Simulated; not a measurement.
# C₂H₅NSi: one molecule under many settings, part 2 of 2

Gaussian basis; the settings change from run to run. Earlier steps stand in the parts before.

**6. r2SCANh/cc-pVTZ**

This run has D4 dispersion.

Contents of in.yaml:

```yaml
crystal:
  periodic: [false, false, false]
  atoms:
    - {symbol: C, position_ang: [-0.671988, 0.931072, -0.497452]}
    - {symbol: Si, position_ang: [-0.146826, -0.554561, 0.488325]}
    - {symbol: C, position_ang: [1.638349, -0.910122, 0.129781]}
    - {symbol: N, position_ang: [2.747288, -1.112382, -0.107584]}
    - {symbol: H, position_ang: [-0.554071, 0.746110, -1.566809]}
    - {symbol: H, position_ang: [-0.072811, 1.803412, -0.229774]}
    - {symbol: H, position_ang: [-1.721898, 1.160394, -0.300882]}
    - {symbol: H, position_ang: [-0.893291, -1.779446, 0.117002]}
    - {symbol: H, position_ang: [-0.236353, -0.330778, 1.950292]}
basis:
  gaussian: {orbitals: cc-pVTZ}
hamiltonian: {xc: {name: r2SCANh}, dispersion: d4}
output: {forces: true}
```

Launch:

```console
> dft run in.yaml --threads 2 --pin off --events-out ev --progress --plain --max-ram 32768MiB --backend cpu
```

Output:

```text
Functional definition: r2SCANh
  name "r2SCANh"
  cite "Bursch, Neugebauer, Ehlert & Grimme, J. Chem. Phys. 156, 134105 (2022) doi:10.1063/5.0086040"
  cite "Furness, Kaplan, Ning, Perdew & Sun, J. Phys. Chem. Lett. 11, 8208 (2020) doi:10.1021/acs.jpclett.0c02405"
  cite "Furness, Kaplan, Ning, Perdew & Sun, J. Phys. Chem. Lett. 11, 9248 (2020) doi:10.1021/acs.jpclett.0c03077"
  parent r2scan
  parameter a = 0.1
  parameter k0 = 0.174
  parameter k1 = 0.065
  parameter a1 = 4.9479
  exchange = (1 - a)*r2scan_x(k0 = k0, k1 = k1, a1 = a1) + a*exact_x
  correlation = r2scan_c
1078 factors; their error is unknown
mean field evaluation 1: about -11513.5846 eV, gradient 6.1e1 eV
mean field evaluation 2: about -11505.1615 eV, gradient 8.2e1 eV
mean field evaluation 4: about -11521.4223 eV, gradient 4.6e0 eV
mean field evaluation 8: about -11521.4702 eV, gradient 2.6e-1 eV
mean field evaluation 16: about -11521.4703 eV, gradient 1.4e-5 eV
mean field -11521.47027354 eV, -423.4062230195 hartree, gradient 1.4e-5 eV, S^2 0.000000; 0 other end points of the search recorded, 0 dependent functions left out
the calculation of the forces begins
reference -11521.47028351 eV, -423.4062233860 hartree; 19, 19 occupied and 175, 175 virtual orbitals, 1078 factors
Total energy: -11521.51133760 eV, -423.4077320958 hartree
Atom 0 at    -0.671988     0.931072    -0.497452 Å, force    -0.045270     0.106761    -0.068158 eV/Å
Atom 1 at    -0.146826    -0.554561     0.488325 Å, force     0.007780    -0.054689     0.040814 eV/Å
Atom 2 at     1.638349    -0.910122     0.129781 Å, force    -0.087762     0.016462     0.018060 eV/Å
Atom 3 at     2.747288    -1.112382    -0.107584 Å, force     0.112050    -0.019711    -0.024554 eV/Å
Atom 4 at    -0.554071     0.746110    -1.566809 Å, force    -0.012020     0.023580     0.089854 eV/Å
Atom 5 at    -0.072811     1.803412    -0.229774 Å, force    -0.054898    -0.070307    -0.028675 eV/Å
Atom 6 at    -1.721898     1.160394    -0.300882 Å, force     0.089265    -0.009992    -0.024387 eV/Å
Atom 7 at    -0.893291    -1.779446     0.117002 Å, force    -0.001427     0.010699     0.007141 eV/Å
Atom 8 at    -0.236353    -0.330778     1.950292 Å, force    -0.007718    -0.002803    -0.010095 eV/Å
Dipole moment:    -0.768426     0.303343     0.035530 e Å
```

Wall time 4.3 s (2 threads of AMD EPYC 7R13, shared host).

Largest force 0.135 eV/Å, dipole 3.97 D.

**7. revPBE/def2-TZVP**

Edit in.yaml of step 6 so:

```diff
@@ -13,4 +13,3 @@
 basis:
-  gaussian: {orbitals: cc-pVTZ}
-hamiltonian: {xc: {name: r2SCANh}, dispersion: d4}
-output: {forces: true}
+  gaussian: {orbitals: def2-TZVP}
+hamiltonian: {xc: {name: revPBE}}
```

Same command.

Output:

```text
Functional definition: revPBE
  name "revPBE"
  cite "Zhang & Yang, Phys. Rev. Lett. 80, 890 (1998) doi:10.1103/PhysRevLett.80.890"
  cite "Perdew, Burke & Ernzerhof, Phys. Rev. Lett. 77, 3865 (1996) doi:10.1103/PhysRevLett.77.3865"
  parameter kappa = 1.245
  parameter beta = 0.06672455060314922
  exchange = pbe_x(kappa = kappa, mu = beta*pi^2/3)
  correlation = pbe_c(beta = beta)
987 factors; their error is unknown
mean field evaluation 1: about -11510.5025 eV, gradient 7.2e1 eV
mean field evaluation 2: about -11488.7644 eV, gradient 1.1e2 eV
mean field evaluation 4: about -11521.7819 eV, gradient 9.7e0 eV
mean field evaluation 8: about -11522.0131 eV, gradient 2.1e-1 eV
mean field evaluation 16: about -11521.9943 eV, gradient 1.1e-4 eV
mean field -11521.99434492 eV, -423.4254822876 hartree, gradient 5.5e-5 eV, S^2 0.000000; 0 other end points of the search recorded, 0 dependent functions left out
reference -11521.99439406 eV, -423.4254840935 hartree; 19, 19 occupied and 141, 141 virtual orbitals, 987 factors
Total energy: -11521.99439406 eV, -423.4254840935 hartree
```

It took 1.4 s on 2 threads of AMD EPYC 7R13, shared host.

**8. wB97X/def2-TZVPP**

Set apart from the defaults: atoms shaken by 0.03 Å.

Contents of in.yaml:

```yaml
crystal:
  periodic: [false, false, false]
  atoms:
    - {symbol: C, position_ang: [-0.675712, 0.927894, -0.552755]}
    - {symbol: Si, position_ang: [-0.151014, -0.571998, 0.478853]}
    - {symbol: C, position_ang: [1.660249, -0.946405, 0.104371]}
    - {symbol: N, position_ang: [2.795622, -1.122142, -0.103816]}
    - {symbol: H, position_ang: [-0.558947, 0.739093, -1.499787]}
    - {symbol: H, position_ang: [-0.021518, 1.816591, -0.213742]}
    - {symbol: H, position_ang: [-1.727229, 1.140967, -0.308964]}
    - {symbol: H, position_ang: [-0.899894, -1.801841, 0.144437]}
    - {symbol: H, position_ang: [-0.225355, -0.282660, 1.938657]}
basis:
  gaussian: {orbitals: def2-TZVPP}
hamiltonian: {xc: {name: wB97X}}
```

Same command.

Output:

```text
Functional definition: wB97X
  name "wB97X"
  cite "Chai & Head-Gordon, J. Chem. Phys. 128, 084106 (2008) doi:10.1063/1.2834918"
  cite "Becke, J. Chem. Phys. 107, 8554 (1997) doi:10.1063/1.475007"
  parameter omega = 0.3/bohr
  parameter cx = 0.157706
  parameter cx1 = 0.726479
  parameter cx2 = 1.04760
  parameter cx3 = -5.70635
  parameter cx4 = 13.2794
  parameter css1 = -4.33879
  parameter css2 = 18.2308
  parameter css3 = -31.7430
  parameter css4 = 17.2901
  parameter cos1 = 2.37031
  parameter cos2 = -11.3995
  parameter cos3 = 6.58405
  parameter cos4 = -3.78132
  # The coefficients of nought are those of the uniform gas.
  exchange = spin_sum(e_x_unif_sr(omega)*poly(b97_u_x, 1 - cx, cx1, cx2, cx3, cx4)) + cx*exact_x_sr(omega)
      + exact_x_lr(omega)
  correlation = spin_sum(e_c_pw_same_spin*poly(b97_u_same, 1, css1, css2, css3, css4))
      + integral(e_c_pw_opposite_spin*poly(b97_u_opposite, 1, cos1, cos2, cos3, cos4))
1101 factors; their error is unknown
265 factors; integrals over basis functions are off by at most 1.6e-5 eV
mean field evaluation 1: about -11518.0906 eV, gradient 4.9e1 eV
mean field evaluation 2: about -11517.6915 eV, gradient 5.2e1 eV
mean field evaluation 4: about -11523.1790 eV, gradient 2.3e0 eV
mean field evaluation 8: about -11523.1963 eV, gradient 2.5e-2 eV
mean field evaluation 16: about -11523.2001 eV, gradient 4.0e-5 eV
mean field -11523.20007563 eV, -423.4697920740 hartree, gradient 4.0e-5 eV, S^2 0.000000; 0 other end points of the search recorded, 0 dependent functions left out
reference -11523.20004200 eV, -423.4697908380 hartree; 19, 19 occupied and 186, 186 virtual orbitals, 1101 factors
Total energy: -11523.20004200 eV, -423.4697908380 hartree
```

Wall time 6 s (2 threads of AMD EPYC 7R13, shared host).

**9. B97/6-31++G****

This run has density fitting with cc-pVTZ-jkfit.

Contents of in.yaml:

```yaml
crystal:
  periodic: [false, false, false]
  atoms:
    - {symbol: C, position_ang: [-0.671988, 0.931072, -0.497452]}
    - {symbol: Si, position_ang: [-0.146826, -0.554561, 0.488325]}
    - {symbol: C, position_ang: [1.638349, -0.910122, 0.129781]}
    - {symbol: N, position_ang: [2.747288, -1.112382, -0.107584]}
    - {symbol: H, position_ang: [-0.554071, 0.746110, -1.566809]}
    - {symbol: H, position_ang: [-0.072811, 1.803412, -0.229774]}
    - {symbol: H, position_ang: [-1.721898, 1.160394, -0.300882]}
    - {symbol: H, position_ang: [-0.893291, -1.779446, 0.117002]}
    - {symbol: H, position_ang: [-0.236353, -0.330778, 1.950292]}
basis:
  gaussian: {orbitals: "6-31++G**", fitting: {mean_field: cc-pVTZ-jkfit}}
hamiltonian: {xc: {name: B97}}
```

Same command.

Output:

```text
Functional definition: B97
  name "B97"
  cite "Becke, J. Chem. Phys. 107, 8554 (1997) doi:10.1063/1.475007"
  parameter cx = 0.1943
  parameter cx0 = 0.8094
  parameter cx1 = 0.5073
  parameter cx2 = 0.7481
  parameter css0 = 0.1737
  parameter css1 = 2.3487
  parameter css2 = -2.4868
  parameter cos0 = 0.9454
  parameter cos1 = 0.7471
  parameter cos2 = -4.5961
  exchange = spin_sum(e_x_unif_s*poly(b97_u_x, cx0, cx1, cx2)) + cx*exact_x
  correlation = spin_sum(e_c_pw_same_spin*poly(b97_u_same, css0, css1, css2))
      + integral(e_c_pw_opposite_spin*poly(b97_u_opposite, cos0, cos1, cos2))
508 factors; integrals over basis functions are off by at most 2.0e-1 eV
mean field evaluation 1: about -11511.4895 eV, gradient 6.2e1 eV
mean field evaluation 2: about -11503.8365 eV, gradient 8.1e1 eV
mean field evaluation 4: about -11520.5349 eV, gradient 4.7e0 eV
mean field evaluation 8: about -11520.5885 eV, gradient 7.6e-2 eV
mean field -11520.58852383 eV, -423.3738193153 hartree, gradient 7.4e-5 eV, S^2 0.000000; 0 other end points of the search recorded, 0 dependent functions left out
reference -11520.58857527 eV, -423.3738212058 hartree; 19, 19 occupied and 91, 91 virtual orbitals, 508 factors
Total energy: -11520.58857527 eV, -423.3738212058 hartree
```

It took 2 s on 2 threads of AMD EPYC 7R13, shared host.

**10. r2SCAN0/STO-3G**

Set apart from the defaults: multiplicity 3, D3(BJ) with three-body dispersion, the search for lower states set to light.

Edit in.yaml of step 9 so:

```diff
@@ -13,3 +13,6 @@
 basis:
-  gaussian: {orbitals: "6-31++G**", fitting: {mean_field: cc-pVTZ-jkfit}}
-hamiltonian: {xc: {name: B97}}
+  gaussian: {orbitals: STO-3G}
+magnetization: {spin_polarized: true, initial_magnetization: 2}
+hamiltonian: {xc: {name: r2SCAN0}, dispersion: d3bjatm}
+scf: {lower_state_search: light}
+output: {forces: true}
```

Same command.

Output:

```text
Functional definition: r2SCAN0
  name "r2SCAN0"
  cite "Bursch, Neugebauer, Ehlert & Grimme, J. Chem. Phys. 156, 134105 (2022) doi:10.1063/5.0086040"
  cite "Furness, Kaplan, Ning, Perdew & Sun, J. Phys. Chem. Lett. 11, 8208 (2020) doi:10.1021/acs.jpclett.0c02405"
  cite "Furness, Kaplan, Ning, Perdew & Sun, J. Phys. Chem. Lett. 11, 9248 (2020) doi:10.1021/acs.jpclett.0c03077"
  parent r2scan
  parameter a = 0.25
  parameter k0 = 0.174
  parameter k1 = 0.065
  parameter a1 = 4.9479
  exchange = (1 - a)*r2scan_x(k0 = k0, k1 = k1, a1 = a1) + a*exact_x
  correlation = r2scan_c
368 factors; integrals over basis functions are off by at most 5.4e-5 eV
mean field evaluation 1: about -11366.9710 eV, gradient 2.7e1 eV
mean field evaluation 2: about -11322.5560 eV, gradient 8.3e1 eV
mean field evaluation 4: about -11376.0581 eV, gradient 7.2e0 eV
mean field evaluation 8: about -11376.6904 eV, gradient 4.8e-1 eV
mean field evaluation 16: about -11376.7184 eV, gradient 2.9e-2 eV
mean field evaluation 32: about -11376.7182 eV, gradient 2.2e-2 eV
mean field evaluation 64: about -11376.7003 eV, gradient 1.6e0 eV
mean field -11376.71840894 eV, -418.0866901118 hartree, gradient 4.7e-6 eV, S^2 2.006519; 4 other end points of the search recorded, 0 dependent functions left out
the calculation of the forces begins
reference -11376.71841364 eV, -418.0866902846 hartree; 20, 18 occupied and 9, 11 virtual orbitals, 368 factors
Total energy: -11376.77439257 eV, -418.0887474723 hartree
Atom 0 at    -0.671988     0.931072    -0.497452 Å, force    -0.357970     0.179168    -0.013313 eV/Å
Atom 1 at    -0.146826    -0.554561     0.488325 Å, force     1.356645    -1.266393     0.515331 eV/Å
Atom 2 at     1.638349    -0.910122     0.129781 Å, force   -25.167453     4.311716     5.606812 eV/Å
Atom 3 at     2.747288    -1.112382    -0.107584 Å, force    23.801835    -4.210548    -5.197939 eV/Å
Atom 4 at    -0.554071     0.746110    -1.566809 Å, force    -0.027139     0.054037     0.102038 eV/Å
Atom 5 at    -0.072811     1.803412    -0.229774 Å, force    -0.082629    -0.067704    -0.051619 eV/Å
Atom 6 at    -1.721898     1.160394    -0.300882 Å, force     0.096573     0.075792    -0.094836 eV/Å
Atom 7 at    -0.893291    -1.779446     0.117002 Å, force     0.408768     0.944055     0.176929 eV/Å
Atom 8 at    -0.236353    -0.330778     1.950292 Å, force    -0.028630    -0.020123    -1.043402 eV/Å
Dipole moment:    -0.592888     0.160695     0.085371 e Å
```

Wall time 7.5 s (2 threads of AMD EPYC 7R13, shared host).

Largest force 26.142 eV/Å, dipole 2.98 D, ⟨S²⟩ 2.007.

**11. The runs in one table**

```tsv
level	charge	multiplicity	geometry	functions	energy (eV)	time
wPBEh/def2-mTZVPP	0	1	relaxed	114	-11517.303	2.1 s
B3LYP/cc-pVTZ-DK	0	1	relaxed	194	-11522.084	11 s
wB97X/def2-SVP	0	1	relaxed	85	-11516.570	3.1 s
PBE0-DH/def2-mTZVP	0	1	scaled	94	-11505.939	6 s
r2SCANh/cc-pVTZ	0	1	relaxed	194	-11521.511	4.3 s
revPBE/def2-TZVP	0	1	relaxed	160	-11521.994	1.4 s
wB97X/def2-TZVPP	0	1	shaken	205	-11523.200	6 s
B97/6-31++G**	0	1	relaxed	110	-11520.589	2 s
r2SCAN0/STO-3G	0	3	relaxed	29	-11376.774	7.5 s
```

**12. Summary of results**

This closing draws on all 2 parts.

| quantity | value |
| --- | --- |
| runs | 9 |
| quickest | revPBE/def2-TZVP, 1.4 s |
| slowest | B3LYP/cc-pVTZ-DK, 11 s |
| spread of total energies, same state and geometry | 5.5 eV |
| dipole, same state and geometry | 3.79 to 4.04 D |

B3LYP/cc-pVTZ-DK took 8 times as long as revPBE/def2-TZVP. The jobs differ in tasks and options as well as level. Total energies at one charge and spin differ by 6 eV between levels, so only differences within one level mean anything. At the PBE0-D4/def2-TZVP geometry and in the same state, runs without warnings or point charges leave forces up to 0.70 eV/Å (wB97X/def2-SVP), against 14.1 eV/Å where the atoms were moved. At that geometry and state the dipole changes by 7 % between the lowest and highest value.
